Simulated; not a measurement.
**MgH8C2S2N2O4: from the listed structure to its properties**

Aim: for MgH8C2S2N2O4, relax cell and atoms.

Computed with an electronic-structure code (DFT PBEsol, scalar-relativistic, plane waves, PAW, unless a step's input says otherwise).

## 1. Starting point

It takes space group P2_1/c (No. 14, monoclinic). Conventional cell: a = 7.869 Å, b = 9.030 Å, c = 7.488 Å, α = 90.00°, β = 113.63°, γ = 90.00°. Mg (site symmetry -1) has 4 O at 2.05 to 2.13 Å and 2 N at 2.10 Å in its first shell of neighbours. H (site symmetry 1) has 1 O at 0.96 Å in its first shell of neighbours. C (site symmetry 1) is surrounded by 1 N at 1.15 Å and 1 S at 1.64 Å. S (site symmetry 1) has 1 C at 1.64 Å in its first shell of neighbours. N (site symmetry 1) has 1 C at 1.15 Å in its first shell of neighbours. Only part of the 10 independent sites is listed.

Coordinates:

```xyz
38
Lattice="7.8690 0.0000 0.0000 0.0000 9.0300 0.0000 -3.0014 0.0000 6.8602" Properties=species:S:1:pos:R:3 pbc="T T T"
Mg    0.0000    0.0000    0.0000
Mg   -1.5007    4.5150    3.4301
H    -0.6261    8.5090    5.7961
H     3.9930    3.9940    4.4941
H     5.4937    0.5210    1.0640
H     0.8746    5.0360    2.3661
H     4.9991    1.6895    4.6944
H    -1.6322    6.2045    5.5958
H    -0.1315    7.3405    2.1658
H     6.4998    2.8255    1.2643
H     4.3670    0.3350    4.2704
H    -1.0001    4.8500    6.0198
H     0.5006    8.6950    2.5897
H     5.8677    4.1800    0.8404
H     2.3044    7.9618    0.3876
H     4.0639    3.4468    3.0425
H     2.5632    1.0682    6.4726
H     0.8037    5.5832    3.8177
C     3.1661    6.4265    5.9216
C     0.2008    1.9115    4.3686
C     1.7015    2.6035    0.9385
C     4.6668    7.1185    2.4915
S     2.2459    5.1007    5.6122
S     1.1210    0.5857    4.6781
S     2.6217    3.9293    1.2480
S     3.7466    8.4443    2.1821
N     3.8094    7.3523    6.1647
N    -0.4425    2.8373    4.1255
N     1.0582    1.6777    0.6954
N     5.3101    6.1927    2.7347
O    -1.1772    8.0306    6.4195
O     4.5441    3.5156    3.8708
O     6.0448    0.9994    0.4407
O     0.3235    5.5144    2.9894
O     4.8534    0.7807    4.9678
O    -1.4865    5.2957    5.3225
O     0.0142    8.2493    1.8924
O     6.3541    3.7343    1.5377
```

Source of the structure: the Crystallography Open Database.

## 2. A first look at the start

input.yaml reads:

```yaml
crystal:
  lattice:
    - [7.869, 0.0, 0.0]
    - [0.0, 9.03, 0.0]
    - [-3.001405935, 0.0, 6.8601535269]
  atoms:
    - { symbol: Mg, position: [0.0, 0.0, 0.0] }
    - { symbol: Mg, position: [0.0, 0.5, 0.5] }
    - { symbol: H, position: [0.2427, 0.9423, 0.8449] }
    - { symbol: H, position: [0.7573, 0.4423, 0.6551] }
    - { symbol: H, position: [0.7573, 0.0577, 0.1551] }
    - { symbol: H, position: [0.2427, 0.5577, 0.3449] }
    - { symbol: H, position: [0.8963, 0.1871, 0.6843] }
    - { symbol: H, position: [0.1037, 0.6871, 0.8157] }
    - { symbol: H, position: [0.1037, 0.8129, 0.3157] }
    - { symbol: H, position: [0.8963, 0.3129, 0.1843] }
    - { symbol: H, position: [0.7924, 0.0371, 0.6225] }
    - { symbol: H, position: [0.2076, 0.5371, 0.8775] }
    - { symbol: H, position: [0.2076, 0.9629, 0.3775] }
    - { symbol: H, position: [0.7924, 0.4629, 0.1225] }
    - { symbol: H, position: [0.3144, 0.8817, 0.0565] }
    - { symbol: H, position: [0.6856, 0.3817, 0.4435] }
    - { symbol: H, position: [0.6856, 0.1183, 0.9435] }
    - { symbol: H, position: [0.3144, 0.6183, 0.5565] }
    - { symbol: C, position: [0.73159, 0.71168, 0.86319] }
    - { symbol: C, position: [0.26841, 0.21168, 0.63681] }
    - { symbol: C, position: [0.26841, 0.28832, 0.13681] }
    - { symbol: C, position: [0.73159, 0.78832, 0.36319] }
    - { symbol: S, position: [0.59744, 0.56486, 0.81808] }
    - { symbol: S, position: [0.40256, 0.06486, 0.68192] }
    - { symbol: S, position: [0.40256, 0.43514, 0.18192] }
    - { symbol: S, position: [0.59744, 0.93514, 0.31808] }
    - { symbol: "N", position: [0.82686, 0.81421, 0.89863] }
    - { symbol: "N", position: [0.17314, 0.31421, 0.60137] }
    - { symbol: "N", position: [0.17314, 0.18579, 0.10137] }
    - { symbol: "N", position: [0.82686, 0.68579, 0.39863] }
    - { symbol: O, position: [0.20732, 0.88933, 0.93576] }
    - { symbol: O, position: [0.79268, 0.38933, 0.56424] }
    - { symbol: O, position: [0.79268, 0.11067, 0.06424] }
    - { symbol: O, position: [0.20732, 0.61067, 0.43576] }
    - { symbol: O, position: [0.89298, 0.08646, 0.72415] }
    - { symbol: O, position: [0.10702, 0.58646, 0.77585] }
    - { symbol: O, position: [0.10702, 0.91354, 0.27585] }
    - { symbol: O, position: [0.89298, 0.41354, 0.22415] }
basis:
  ecutwfc: 420
kpoints:
  mp_grid: { grid: [4, 2, 4] }
hamiltonian:
  xc: pbesol
scf:
  occupations: { method: gaussian, width: 0.1 }
output:
  forces: true
  stress: true
  eigenvalues: true
```

The run is started by

```console
dft run input.yaml --threads 8 --pin off --max-ram 22528MiB --backend cpu --events-out ev --progress --plain --runs-dir out
```

The log of the run (excerpt; [...] marks lines left out):

```text
[...]
SCF converged after 9 iterations
Free energy (F): -14610.479122 eV
[...]
E sigma→0 (E₀):  -14610.479122 eV
Fermi energy:    2.423288 eV
[...]
--- Forces (eV/Å), atoms counted from 1 ---
  atom   1  Mg     0.00000000     0.00000000    -0.00000000
  atom   2  Mg    -0.00000000     0.00000000     0.00000000
  atom   3  H      1.05898152     0.72913168    -0.75443694
  atom   4  H     -1.05898152     0.72913168     0.75443694
  atom   5  H     -1.05898152    -0.72913168     0.75443694
  atom   6  H      1.05898152    -0.72913168    -0.75443694
  atom   7  H      0.04469741     1.02135495    -0.40773835
  atom   8  H     -0.04469741     1.02135495     0.40773835
[...]
--- Stress (GPa, compression-positive) ---
        2.685358      -0.000000       0.991085
       -0.000000       3.921093      -0.000000
        0.991085      -0.000000       2.647815
  P = ⅓ Tr σ = 3.0848 GPa (30.848 kbar)
--- Band table (eV; the first three rows and the last of 20) ---
[...]
```

Run time: 11 s. Hardware: 8 threads of Arm Neoverse V2, shared host; peak memory 2.8 GiB.

From the probe: pressure 3.1 GPa, largest force 2.71 eV/Å, gap on this mesh 4.21 eV. With stress or forces this large, a rough relaxation on a coarse mesh goes ahead of the careful one.

[end of part 1 of 3]
